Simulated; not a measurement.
# NaAl3O: what a guessed cell relaxes into, part 2 of 3

The task: take a trial cell of NaAl3O to zero force and stress.

DFT PBE, scalar-relativistic, plane waves, PAW. Earlier steps stand in the parts before.

## Step 4: Coarse relaxation

Contents of input.yaml:

```yaml
crystal:
  lattice:
    - [4.00721074, 0.0, 0.0]
    - [0.0, 4.00721074, 0.0]
    - [0.0, 0.0, 4.00721074]
  atoms:
    - { symbol: Na, position: [0.0, 0.0, 0.0] }
    - { symbol: Al, position: [0.0, 0.5, 0.5] }
    - { symbol: Al, position: [0.5, 0.0, 0.5] }
    - { symbol: Al, position: [0.5, 0.5, 0.0] }
    - { symbol: O, position: [0.5, 0.5, 0.5] }
basis:
  ecutwfc: 420
kpoints:
  mp_grid: { grid: [4, 4, 4] }
hamiltonian:
  xc: pbe
scf:
  occupations: { method: gaussian, width: 0.1 }
  lower_state_search: "off"
output:
  forces: true
  stress: true
  eigenvalues: true
relax:
  adjacent_minimum: "off"
  f_tol: 0.04
  max_steps: 70
  cell: { stress_tol: 0.4 }
```

On the command line:

```console
> dft run input.yaml --threads 1 --pin off --max-ram 2560MiB --backend cpu --events-out ev --progress --plain --runs-dir out
```

Standard output:

```text
Warning: RAYON_NUM_THREADS=1 ignored (pool sized by the plan → 1); use --threads N
Engine: dft, aarch64-unknown-linux-gnu
Pseudopotentials: kind: paw
Pseudopotential: Na, paw, valence charge 9, recommended cutoff 420 eV (normal), Na.paw
Pseudopotential: Al, paw, valence charge 3, recommended cutoff 420 eV (normal), Al.paw
Pseudopotential: O, paw, valence charge 6, recommended cutoff 420 eV (normal), O.paw
Functional definition: PBE
  parameter kappa = 0.804
  parameter beta = 0.06672455060314922
  exchange = pbe_x(kappa = kappa, mu = beta*pi^2/3)
  correlation = pbe_c(beta = beta)
Crystal: 5 atoms, lattice volume = 64.347 Å³
Basis set: ecut = 420 eV, 1237 PW (Γ), exchange–correlation on 54×54×54 points (8 copies of the dense FFT grid, shifted against one another)
Bands: 17, of which v1, the nominal top of the filled ones, is band 12 counted from 1 (11 counted from 0)
Symmetry: 48 space group operations
Space group: Pm-3m (ITA 221), of the structure as read, at distance tolerance 4.0e-5 Å
k-points: 10 of 64
Non-local potential: Na, projectors of the file, l = 0: 3, l = 1: 2, l = 2: 1
Non-local potential: Al, projectors of the file, l = 0: 2, l = 1: 2, l = 2: 1
Non-local potential: O, projectors of the file, l = 0: 2, l = 1: 2, l = 2: 1
PAW form: soft (Blöchl's): semilocal exchange-correlation on the pseudo side does not see the compensation charge
PAW one-centre angular grid: Na, 110 points (default); XC on 64 Gauss nodes
PAW one-centre angular grid: Al, 110 points (default); XC on 64 Gauss nodes
PAW one-centre angular grid: O, 110 points (default); XC on 64 Gauss nodes
Initial density: superposition of atomic densities (neutral atoms: chi_scale 0, normalization atom), corrected by the library's trained network
Initial wavefunctions: pseudopotential atomic-orbital guess
Functional: x = pbe(κ = 0.804, μ = 0.2195149727645171), c = pbe(β = 0.06672455060314922)
SCF iter   1: F=—  HF=-3663.023613 eV  |F-HF|=—  |Δ(HF+E_count)|=         —  Δρ=7.69e-3  dr2=3.90e-2  ethr=1.77e-3  ⟨swp⟩=6.7  Hψ=988  notcnv=0
preconditioner: auto → Resta (q_TF=auto, 2.315 Å⁻¹)  ε∞=5.3  [insulator: Δε(μ)=0.138 eV  Ē_g=8.357 eV  σ=0.100 eV  W_gap=0.66  n_scr=18 (ndim 8)  ℏωp=17.3 eV  f_vac=0.000  D(μ)=2.79/eV (n_scr^D=26)  ε∞_Penn≈5.3]
SCF iter   2: F=—  HF=-3663.014433 eV  |F-HF|=—  |Δ(HF+E_count)|=   9.18e-3  Δρ=4.17e-3  dr2=1.55e-2  ethr=1.62e-4  ⟨swp⟩=1.0  Hψ=250  notcnv=0
SCF iter   3: F=—  HF=-3663.010074 eV  |F-HF|=—  |Δ(HF+E_count)|=   4.36e-3  Δρ=2.32e-3  dr2=2.38e-3  ethr=6.46e-5  ⟨swp⟩=2.0  Hψ=208  notcnv=0  defer=2
SCF iter   4: F=—  HF=-3663.009453 eV  |F-HF|=—  |Δ(HF+E_count)|=   6.21e-4  Δρ=2.56e-4  dr2=2.16e-5  ethr=9.92e-6  ⟨swp⟩=2.0  Hψ=236  notcnv=0  defer=2
SCF iter   5: F=—  HF=-3663.009145 eV  |F-HF|=—  |Δ(HF+E_count)|=   3.08e-4  Δρ=5.86e-5  dr2=1.02e-6  ethr=8.99e-8  ⟨swp⟩=2.0  Hψ=273  notcnv=0  defer=2
SCF iter   6: F=-3663.009145 eV  HF=-3663.009145 eV  |F-HF|=1.49e-8  |Δ(HF+E_count)|=   4.89e-7  Δρ=1.39e-5  dr2=7.01e-8  ethr=4.17e-10  ⟨swp⟩=6.3  Hψ=820  notcnv=0
SCF 1 converged in 6 iterations: F = -3663.009145 eV  dr2 = 7.01e-8
relax step   1: F+E_penalty+E_count = -3663.00914497 eV  Δ(F+E_penalty+E_count) = +0.000e0 eV  max|allowed force component| = 7.002e-29 eV/Å  Δτ_max = 0.0000 Å  P = +29.865 GPa  Ω = 64.347 Å³  (6 SCF iters, dr2 threshold 1.00e-7 eV, accepted)
Crystal: 5 atoms, lattice volume = 74.279 Å³
Basis set: ecut = 420 eV, 1419 PW (Γ), exchange–correlation on 54×54×54 points (8 copies of the dense FFT grid, shifted against one another)
Initial density: handed on by an earlier stage of this run
Initial wavefunctions: those handed on with the density
iter 1 solved again at ethr=4.21e-4 eV; its pass at ethr=3.10e-3 eV (dr2=1.01e-1 eV) is discarded
SCF iter   1: F=—  HF=-3664.266056 eV  |F-HF|=—  |Δ(HF+E_count)|=         —  Δρ=8.39e-3  dr2=1.02e-1  ethr=4.21e-4  ⟨swp⟩=1.0  Hψ=1125  notcnv=0
preconditioner: auto → Resta (q_TF=auto, 2.260 Å⁻¹)  ε∞=5.4  [insulator: Δε(μ)=0.275 eV  Ē_g=7.691 eV  σ=0.100 eV  W_gap=0.51  n_scr=18 (ndim 8)  ℏωp=16.1 eV  f_vac=0.000  D(μ)=3.53/eV (n_scr^D=26)  ε∞_Penn≈5.4]
SCF iter   2: F=—  HF=-3664.233709 eV  |F-HF|=—  |Δ(HF+E_count)|=   3.23e-2  Δρ=4.90e-3  dr2=4.11e-2  ethr=4.21e-4  ⟨swp⟩=1.4  Hψ=176  notcnv=0
preconditioner: auto → Kerker (q_TF=auto, 2.260 Å⁻¹)  [metal: Δε(μ)=0.071 eV  Ē_g=7.621 eV  σ=0.100 eV  W_gap=0.34  n_scr=18 (ndim 8)  ℏωp=16.1 eV  f_vac=0.000  D(μ)=3.45/eV (n_scr^D=26)]
SCF iter   3: F=—  HF=-3664.214525 eV  |F-HF|=—  |Δ(HF+E_count)|=   1.92e-2  Δρ=9.42e-4  dr2=7.58e-4  ethr=1.71e-4  ⟨swp⟩=2.0  Hψ=241  notcnv=0
SCF iter   4: F=—  HF=-3664.214221 eV  |F-HF|=—  |Δ(HF+E_count)|=   3.04e-4  Δρ=4.16e-4  dr2=8.19e-5  ethr=3.16e-6  ⟨swp⟩=2.0  Hψ=306  notcnv=0
SCF iter   5: F=—  HF=-3664.213774 eV  |F-HF|=—  |Δ(HF+E_count)|=   4.47e-4  Δρ=1.95e-4  dr2=2.96e-5  ethr=3.41e-7  ⟨swp⟩=2.0  Hψ=243  notcnv=0
SCF iter   6: F=—  HF=-3664.213767 eV  |F-HF|=—  |Δ(HF+E_count)|=   6.76e-6  Δρ=4.56e-5  dr2=2.52e-6  ethr=1.23e-7  ⟨swp⟩=2.3  Hψ=232  notcnv=0
SCF iter   7: F=-3664.213766 eV  HF=-3664.213766 eV  |F-HF|=2.10e-8  |Δ(HF+E_count)|=   9.19e-7  Δρ=9.07e-6  dr2=6.21e-8  ethr=2.08e-9  ⟨swp⟩=5.4  Hψ=718  notcnv=0
SCF 2 converged in 7 iterations: F = -3664.213766 eV  dr2 = 6.21e-8
relax step   2: F+E_penalty+E_count = -3664.21376599 eV  Δ(F+E_penalty+E_count) = -1.205e0 eV  max|allowed force component| = 4.179e-30 eV/Å  Δτ_max = 0.0000 Å  P = +11.297 GPa  Ω = 74.279 Å³  energy of the carried Pulay correction = -1.286e-2 eV  (7 SCF iters, dr2 threshold 5.00e-7 eV, accepted)
Crystal: 5 atoms, lattice volume = 81.954 Å³
Basis set: ecut = 420 eV, 1575 PW (Γ), exchange–correlation on 54×54×54 points (8 copies of the dense FFT grid, shifted against one another)
iter 1 solved again at ethr=2.38e-4 eV; its pass at ethr=3.10e-3 eV (dr2=5.70e-2 eV) is discarded
SCF iter   1: F=—  HF=-3664.542374 eV  |F-HF|=—  |Δ(HF+E_count)|=         —  Δρ=4.99e-3  dr2=5.76e-2  ethr=2.38e-4  ⟨swp⟩=1.1  Hψ=1096  notcnv=0
preconditioner: auto → Resta (q_TF=auto, 2.223 Å⁻¹)  ε∞=5.6  [insulator: Δε(μ)=0.394 eV  Ē_g=7.144 eV  σ=0.100 eV  W_gap=0.61  n_scr=18 (ndim 8)  ℏωp=15.3 eV  f_vac=0.000  D(μ)=4.31/eV (n_scr^D=32)  ε∞_Penn≈5.6]
SCF iter   2: F=—  HF=-3664.527580 eV  |F-HF|=—  |Δ(HF+E_count)|=   1.48e-2  Δρ=3.02e-3  dr2=2.39e-2  ethr=2.38e-4  ⟨swp⟩=1.0  Hψ=170  notcnv=0
SCF iter   3: F=—  HF=-3664.517657 eV  |F-HF|=—  |Δ(HF+E_count)|=   9.92e-3  Δρ=4.83e-4  dr2=3.24e-4  ethr=9.96e-5  ⟨swp⟩=2.0  Hψ=213  notcnv=0
SCF iter   4: F=—  HF=-3664.516896 eV  |F-HF|=—  |Δ(HF+E_count)|=   7.61e-4  Δρ=1.84e-4  dr2=2.46e-5  ethr=1.35e-6  ⟨swp⟩=2.0  Hψ=289  notcnv=0
SCF iter   5: F=—  HF=-3664.516890 eV  |F-HF|=—  |Δ(HF+E_count)|=   6.14e-6  Δρ=3.66e-5  dr2=1.94e-6  ethr=1.02e-7  ⟨swp⟩=2.0  Hψ=290  notcnv=0
SCF iter   6: F=-3664.516890 eV  HF=-3664.516890 eV  |F-HF|=8.52e-8  |Δ(HF+E_count)|=   6.46e-7  Δρ=1.28e-5  dr2=1.26e-7  ethr=2.08e-9  ⟨swp⟩=5.4  Hψ=750  notcnv=0
SCF 3 converged in 6 iterations: F = -3664.516890 eV  dr2 = 1.26e-7
relax step   3: F+E_penalty+E_count = -3664.51688953 eV  Δ(F+E_penalty+E_count) = -3.031e-1 eV  max|allowed force component| = 8.842e-31 eV/Å  Δτ_max = 0.0000 Å  P = +2.379 GPa  Ω = 81.954 Å³  energy of the carried Pulay correction = -2.161e-2 eV  (6 SCF iters, dr2 threshold 5.00e-7 eV, accepted)
Crystal: 5 atoms, lattice volume = 84.274 Å³
Basis set: ecut = 420 eV, 1647 PW (Γ), exchange–correlation on 54×54×54 points (8 copies of the dense FFT grid, shifted against one another)
iter 1 solved again at ethr=1.86e-5 eV; its pass at ethr=3.10e-3 eV (dr2=4.47e-3 eV) is discarded
SCF iter   1: F=—  HF=-3664.536584 eV  |F-HF|=—  |Δ(HF+E_count)|=         —  Δρ=1.40e-3  dr2=4.66e-3  ethr=1.86e-5  ⟨swp⟩=1.6  Hψ=1066  notcnv=0
preconditioner: auto → Resta (q_TF=auto, 2.213 Å⁻¹)  ε∞=5.8  [insulator: Δε(μ)=0.381 eV  Ē_g=6.944 eV  σ=0.100 eV  W_gap=0.66  n_scr=18 (ndim 8)  ℏωp=15.1 eV  f_vac=0.000  D(μ)=4.55/eV (n_scr^D=32)  ε∞_Penn≈5.8]
SCF iter   2: F=—  HF=-3664.535427 eV  |F-HF|=—  |Δ(HF+E_count)|=   1.16e-3  Δρ=8.43e-4  dr2=1.97e-3  ethr=1.86e-5  ⟨swp⟩=1.0  Hψ=170  notcnv=0
SCF iter   3: F=—  HF=-3664.534619 eV  |F-HF|=—  |Δ(HF+E_count)|=   8.08e-4  Δρ=1.43e-4  dr2=2.84e-5  ethr=8.22e-6  ⟨swp⟩=2.0  Hψ=213  notcnv=0
SCF iter   4: F=—  HF=-3664.533910 eV  |F-HF|=—  |Δ(HF+E_count)|=   7.09e-4  Δρ=5.40e-5  dr2=2.28e-6  ethr=1.18e-7  ⟨swp⟩=2.0  Hψ=293  notcnv=0
iter 5 did not close the SCF: its close was put off for the readings that it lacked (scf_convergence_deferred on its scf_iter line)
SCF iter   5: F=-3664.533910 eV  HF=-3664.533910 eV  |F-HF|=6.79e-8  |Δ(HF+E_count)|=   4.76e-7  Δρ=8.74e-6  dr2=1.35e-7  ethr=9.50e-9  ⟨swp⟩=2.0  Hψ=290  notcnv=0
SCF iter   6: F=-3664.533910 eV  HF=-3664.533910 eV  |F-HF|=6.24e-10  |Δ(HF+E_count)|=   4.60e-8  Δρ=1.42e-6  dr2=2.12e-9  ethr=5.62e-10  ⟨swp⟩=2.0  Hψ=571  notcnv=0
SCF 4 converged in 6 iterations: F = -3664.533910 eV  dr2 = 2.12e-9
relax step   4: F+E_penalty+E_count = -3664.53390995 eV  Δ(F+E_penalty+E_count) = -1.702e-2 eV  max|allowed force component| = 1.628e-29 eV/Å  Δτ_max = 0.0000 Å  P = +0.352 GPa  Ω = 84.274 Å³  energy of the carried Pulay correction = -2.408e-2 eV  (6 SCF iters, dr2 threshold 5.00e-7 eV, accepted)
Basis set: ecut = 420 eV, 1647 PW (Γ), exchange–correlation on 60×60×60 points (8 copies of the dense FFT grid, shifted against one another)
Initial wavefunctions: pseudopotential atomic-orbital guess (no wavefunctions were taken with the density)
iter 1 solved again at ethr=5.45e-6 eV; its pass at ethr=3.10e-3 eV (dr2=1.31e-3 eV) is discarded
SCF iter   1: F=—  HF=-3664.630973 eV  |F-HF|=—  |Δ(HF+E_count)|=         —  Δρ=2.61e-3  dr2=1.27e-3  ethr=5.45e-6  ⟨swp⟩=1.9  Hψ=1267  notcnv=0
preconditioner: auto → Resta (q_TF=auto, 2.213 Å⁻¹)  ε∞=5.8  [insulator: Δε(μ)=0.368 eV  Ē_g=6.927 eV  σ=0.100 eV  W_gap=0.65  n_scr=18 (ndim 8)  ℏωp=15.1 eV  f_vac=0.000  D(μ)=4.53/eV (n_scr^D=32)  ε∞_Penn≈5.8]
SCF iter   2: F=—  HF=-3664.632174 eV  |F-HF|=—  |Δ(HF+E_count)|=   1.20e-3  Δρ=1.11e-3  dr2=1.35e-4  ethr=5.30e-6  ⟨swp⟩=2.0  Hψ=242  notcnv=0
SCF iter   3: F=—  HF=-3664.632695 eV  |F-HF|=—  |Δ(HF+E_count)|=   5.21e-4  Δρ=2.57e-4  dr2=1.10e-5  ethr=5.62e-7  ⟨swp⟩=2.0  Hψ=245  notcnv=0
SCF iter   4: F=—  HF=-3664.632921 eV  |F-HF|=—  |Δ(HF+E_count)|=   2.26e-4  Δρ=1.15e-5  dr2=9.24e-8  ethr=4.59e-8  ⟨swp⟩=2.1  Hψ=249  notcnv=0
SCF iter   5: F=—  HF=-3664.632931 eV  |F-HF|=—  |Δ(HF+E_count)|=   1.00e-5  Δρ=3.06e-6  dr2=9.67e-9  ethr=3.85e-10  ⟨swp⟩=2.6  Hψ=305  notcnv=0
SCF iter   6: F=-3664.632931 eV  HF=-3664.632931 eV  |F-HF|=8.60e-10  |Δ(HF+E_count)|=   3.81e-9  Δρ=1.26e-6  dr2=9.10e-10  ethr=1.33e-11  ⟨swp⟩=4.0  Hψ=569  notcnv=0
SCF 5 converged in 6 iterations: F = -3664.632931 eV  dr2 = 9.10e-10
relax step   5: F+E_penalty+E_count = -3664.63293073 eV  Δ(F+E_penalty+E_count) = -9.902e-2 eV  max|allowed force component| = 1.793e-29 eV/Å  Δτ_max = 0.0000 Å  P = +1.792 GPa  Ω = 84.274 Å³  stress off target by 1.79e0 GPa  SCF on the basis re-selected at this cell (its energy is not comparable with the rows above)  (6 SCF iters)
basis re-selected at this cell: Δ(F+E_penalty+E_count) = -9.902e-2 eV, ΔP = +1.439 GPa vs the last step (what re-selecting the basis moved, of the pressure what is left beyond the Pulay correction that the steps carried, after the strain that the cell walked since its last selection, with what the two solves' SCF thresholds leave and, on support functions, any second-order correction that the steps lacked; it is no measure of the basis error at this ecutwfc). The dense FFT grid was sized anew with the basis: this SCF ran on 30×30×30 points, the steps before it on 27×27×27, so part of this shift can come from that change (see relax.cell in the input reference). This SCF's stress stands 1.79e0 GPa from its target on what of the cell is left free (relax.cell.stress_tol is 4.00e-1 GPa) and its largest allowed force component is 1.79e-29 eV/Å (relax.f_tol is 4.00e-2 eV/Å): not within both, so this SCF does not close the relaxation
Crystal: 5 atoms, lattice volume = 86.577 Å³
Basis set: ecut = 420 eV, 1743 PW (Γ), exchange–correlation on 60×60×60 points (8 copies of the dense FFT grid, shifted against one another)
iter 1 solved again at ethr=1.90e-5 eV; its pass at ethr=3.10e-3 eV (dr2=4.55e-3 eV) is discarded
SCF iter   1: F=—  HF=-3664.646673 eV  |F-HF|=—  |Δ(HF+E_count)|=         —  Δρ=1.31e-3  dr2=4.75e-3  ethr=1.90e-5  ⟨swp⟩=1.6  Hψ=1053  notcnv=0
preconditioner: auto → Resta (q_TF=auto, 2.203 Å⁻¹)  ε∞=5.8  [insulator: Δε(μ)=0.391 eV  Ē_g=6.804 eV  σ=0.100 eV  W_gap=0.71  n_scr=18 (ndim 8)  ℏωp=14.9 eV  f_vac=0.000  D(μ)=4.63/eV (n_scr^D=32)  ε∞_Penn≈5.8]
SCF iter   2: F=—  HF=-3664.645571 eV  |F-HF|=—  |Δ(HF+E_count)|=   1.10e-3  Δρ=7.92e-4  dr2=1.94e-3  ethr=1.90e-5  ⟨swp⟩=1.0  Hψ=170  notcnv=0
SCF iter   3: F=—  HF=-3664.644795 eV  |F-HF|=—  |Δ(HF+E_count)|=   7.76e-4  Δρ=1.35e-4  dr2=3.03e-5  ethr=8.08e-6  ⟨swp⟩=2.0  Hψ=213  notcnv=0
SCF iter   4: F=—  HF=-3664.644983 eV  |F-HF|=—  |Δ(HF+E_count)|=   1.89e-4  Δρ=5.33e-5  dr2=2.09e-6  ethr=1.26e-7  ⟨swp⟩=2.0  Hψ=293  notcnv=0
iter 5 did not close the SCF: its close was put off for the readings that it lacked (scf_convergence_deferred on its scf_iter line)
SCF iter   5: F=-3664.644983 eV  HF=-3664.644983 eV  |F-HF|=1.80e-7  |Δ(HF+E_count)|=   3.06e-7  Δρ=1.51e-5  dr2=2.71e-7  ethr=8.73e-9  ⟨swp⟩=2.0  Hψ=285  notcnv=0
SCF iter   6: F=-3664.644983 eV  HF=-3664.644983 eV  |F-HF|=8.22e-9  |Δ(HF+E_count)|=   8.68e-8  Δρ=3.30e-6  dr2=1.33e-8  ethr=1.13e-9  ⟨swp⟩=2.1  Hψ=601  notcnv=0
SCF 6 converged in 6 iterations: F = -3664.644983 eV  dr2 = 1.33e-8
relax step   6: F+E_penalty+E_count = -3664.64498304 eV  Δ(F+E_penalty+E_count) = -1.205e-2 eV  max|allowed force component| = 1.880e-29 eV/Å  Δτ_max = 0.0000 Å  P = +0.255 GPa  Ω = 86.577 Å³  energy of the carried Pulay correction = -2.390e-3 eV  (6 SCF iters, dr2 threshold 5.00e-7 eV, accepted)
iter 1 solved again at ethr=2.39e-8 eV; its pass at ethr=3.10e-3 eV (dr2=5.74e-6 eV) is discarded
SCF iter   1: F=—  HF=-3664.646853 eV  |F-HF|=—  |Δ(HF+E_count)|=         —  Δρ=2.61e-4  dr2=3.05e-6  ethr=2.39e-8  ⟨swp⟩=3.0  Hψ=1464  notcnv=0
preconditioner: auto → Resta (q_TF=auto, 2.203 Å⁻¹)  ε∞=5.8  [insulator: Δε(μ)=0.379 eV  Ē_g=6.784 eV  σ=0.100 eV  W_gap=0.72  n_scr=18 (ndim 8)  ℏωp=14.9 eV  f_vac=0.000  D(μ)=4.60/eV (n_scr^D=32)  ε∞_Penn≈5.8]
SCF iter   2: F=—  HF=-3664.647269 eV  |F-HF|=—  |Δ(HF+E_count)|=   4.16e-4  Δρ=1.30e-4  dr2=5.28e-7  ethr=1.27e-8  ⟨swp⟩=2.0  Hψ=251  notcnv=0
SCF iter   3: F=—  HF=-3664.647341 eV  |F-HF|=—  |Δ(HF+E_count)|=   7.11e-5  Δρ=1.83e-5  dr2=1.96e-8  ethr=2.20e-9  ⟨swp⟩=2.0  Hψ=245  notcnv=0
iter 4 did not close the SCF: its close was put off for the readings that it lacked (scf_convergence_deferred on its scf_iter line)
SCF iter   4: F=-3664.647342 eV  HF=-3664.647342 eV  |F-HF|=7.11e-10  |Δ(HF+E_count)|=   1.34e-6  Δρ=1.19e-6  dr2=1.02e-9  ethr=8.19e-11  ⟨swp⟩=2.0  Hψ=270  notcnv=0
iter 5 did not close the SCF: its close was put off for the readings that it lacked (scf_convergence_deferred on its scf_iter line)
SCF iter   5: F=-3664.647342 eV  HF=-3664.647342 eV  |F-HF|=1.31e-10  |Δ(HF+E_count)|=  4.91e-10  Δρ=4.73e-7  dr2=3.25e-10  ethr=4.24e-12  ⟨swp⟩=2.0  Hψ=210  notcnv=0
SCF iter   6: F=-3664.647342 eV  HF=-3664.647342 eV  |F-HF|=3.37e-11  |Δ(HF+E_count)|=  1.56e-10  Δρ=1.78e-7  dr2=1.46e-11  ethr=1.35e-12  ⟨swp⟩=2.0  Hψ=461  notcnv=0
SCF 7 converged in 6 iterations: F = -3664.647342 eV  dr2 = 1.46e-11
relax step   7: F+E_penalty+E_count = -3664.64734189 eV  Δ(F+E_penalty+E_count) = -2.359e-3 eV  max|allowed force component| = 2.380e-29 eV/Å  Δτ_max = 0.0000 Å  P = +0.258 GPa  Ω = 86.577 Å³  stress off target by 2.58e-1 GPa  SCF on the basis re-selected at this cell (its energy is not comparable with the rows above)  (6 SCF iters)
basis re-selected at this cell: Δ(F+E_penalty+E_count) = -2.359e-3 eV, ΔP = +0.004 GPa vs the last step (what re-selecting the basis moved, of the pressure what is left beyond the Pulay correction that the steps carried, after the strain that the cell walked since its last selection, with what the two solves' SCF thresholds leave and, on support functions, any second-order correction that the steps lacked; it is no measure of the basis error at this ecutwfc). This SCF's stress stands 2.58e-1 GPa from its target on what of the cell is left free (relax.cell.stress_tol is 4.00e-1 GPa) and its largest allowed force component is 2.38e-29 eV/Å (relax.f_tol is 4.00e-2 eV/Å): within both
SCF converged after 6 iterations
Free energy (F): -3664.647342 eV
Harris-Foulkes:  -3664.647342 eV  (|F-HF|=3.37e-11)
Internal energy: -3664.624327 eV  (E = F + TS)
E sigma→0 (E₀):  -3664.635834 eV
Entropy (-TS):   -0.023015 eV (-4.603 meV/atom)
Fermi energy:    6.191728 eV
--- Per-component energies (eV) ---
  E_band       = -198.871615
  E_kinetic    = 358.715700
  E_local      = -1839.824070  (includes V_loc(G=0)·N_el)
  E_nonlocal   = 195.362449
  E_hartree    = 699.621545
  E_xc         = -229.195696
  E_vxc        = -227.470171  (∫ρ·V_xc dr)
  E_paw        = -1821.758421  (= ΣΔE_a)
  E_vpaw       = -84.900988  (= ΣTr[D̂ρ^β])
  E_aug_tail   = 0.002317  (compensation charges beyond the density's cutoff)
  E_ewald      = -1027.548151
  E_smearing   = -0.023015  (= −TS)
  E_closure    = 0.000000  (closes the sum)
  Σ components = -3664.647342   (vs F -3664.647342, Δ=0.00e0)
--- Forces (eV/Å), atoms counted from 1 ---
  atom   1  Na     0.00000000    -0.00000000     0.00000000
  atom   2  Al     0.00000000    -0.00000000    -0.00000000
  atom   3  Al     0.00000000     0.00000000     0.00000000
  atom   4  Al     0.00000000    -0.00000000     0.00000000
  atom   5  O      0.00000000     0.00000000     0.00000000
  max |Σ_I F_I| component: 2.83e-29 eV/Å
--- Stress (GPa, compression-positive) ---
        0.258476       0.000000      -0.000000
        0.000000       0.258476       0.000000
       -0.000000       0.000000       0.258476
  P = ⅓ Tr σ = 0.2585 GPa (2.585 kbar)
--- Band table (eV; the first three rows and the last of 10) ---
  k-point 0: bands = ["-45.6814", "-17.6200", "-17.6200", "-17.6200", "-13.7255", "-0.9261", "-0.2665", "-0.2665", "-0.2665", "4.3489", "4.3489", "7.1563", "7.1563", "7.1563", "10.5090", "10.5090", "10.5090"]
  k-point 1: bands = ["-45.6814", "-17.6229", "-17.6198", "-17.6198", "-13.7018", "-1.5339", "-0.2013", "-0.2013", "0.2874", "4.0648", "4.7598", "7.0597", "7.0597", "7.7775", "8.5925", "9.0155", "9.0155"]
  k-point 2: bands = ["-45.6813", "-17.6258", "-17.6195", "-17.6195", "-13.6778", "-1.9232", "-0.1331", "-0.1331", "0.7561", "3.4798", "5.5267", "6.8879", "6.8879", "7.0313", "8.4598", "8.4598", "10.0740"]
  k-point 9: bands = ["-45.6812", "-17.6239", "-17.6239", "-17.6239", "-13.5940", "-1.1679", "-1.1679", "-1.1679", "3.5766", "3.5766", "3.5766", "5.8536", "5.8536", "5.8536", "7.2402", "7.6674", "13.9069"]
--- Relaxed structure (5 steps of the walk, 5 accepted, 2 SCFs on fresh bases) ---
  F+E_penalty+E_count = -3664.64734189 eV   max|allowed force component| = 2.380e-29 eV/Å   (the final SCF, on the basis selected at the relaxed cell)
  cell:  # Å, volume = 86.5767 Å³
    - [4.423849103145665, -1.6691392851356046e-33, 1.4123486258839729e-33]
    - [-1.6691392851356046e-33, 4.423849103145665, 2.5679065925163143e-34]
    - [2.1827206036388674e-33, 2.5679065925163143e-34, 4.423849103145665]
  atoms:
    - { symbol: Na, position: [-7.946185966549652e-34, -5.126571591326124e-35, 5.126571591323413e-35] }
    - { symbol: Al, position: [-1.5636043353537125e-33, 0.49999999999999994, 0.49999999999999994] }
    - { symbol: Al, position: [0.49999999999999994, 3.332271534360358e-34, 0.49999999999999994] }
    - { symbol: Al, position: [0.49999999999999994, 0.49999999999999994, 1.7943000569632609e-34] }
    - { symbol: O, position: [0.49999999999999994, 0.49999999999999994, 0.49999999999999994] }
```

Wall time 8.1 s (1 thread of Arm Neoverse V2, shared host); peak memory 0.3 GiB.

The steps of the relaxation:

| step | energy from step 1 (eV/cell) | largest force component (eV/Å) | pressure (GPa) | volume (Å³) |
| --- | --- | --- | --- | --- |
| 1 | 0.0000 | 0.0000 | 29.86 | 64.35 |
| 2 | -1.2046 | 0.0000 | 11.30 | 74.28 |
| 3 | -1.5077 | 0.0000 | 2.38 | 81.95 |
| 4 | -1.5248 | 0.0000 | 0.35 | 84.27 |
| 5 | -1.6238 | 0.0000 | 1.79 | 84.27 |
| 6 | -1.6358 | 0.0000 | 0.25 | 86.58 |
| 7 | -1.6382 | 0.0000 | 0.26 | 86.58 |

Step 1 is the start. Steps 5, 7 each repeat the geometry before them on a plane-wave basis chosen anew, so the energy can jump there without any move.

|  | before | after | change |
| --- | --- | --- | --- |
| a (Å) | 4.007 | 4.424 | +10.4 % |
| b (Å) | 4.007 | 4.424 | +10.4 % |
| c (Å) | 4.007 | 4.424 | +10.4 % |
| volume (Å³/atom) | 12.87 | 17.32 | +34.5 % |
| shortest distance (Å) | 2.004 | 2.212 | +10.4 % |
| space group (0.01 Å) | Pm-3m | Pm-3m | same |

Forces and stress were held to the start's 48 operations: a distortion of lower symmetry was not tested.

(Continued in part 3 of 3.)
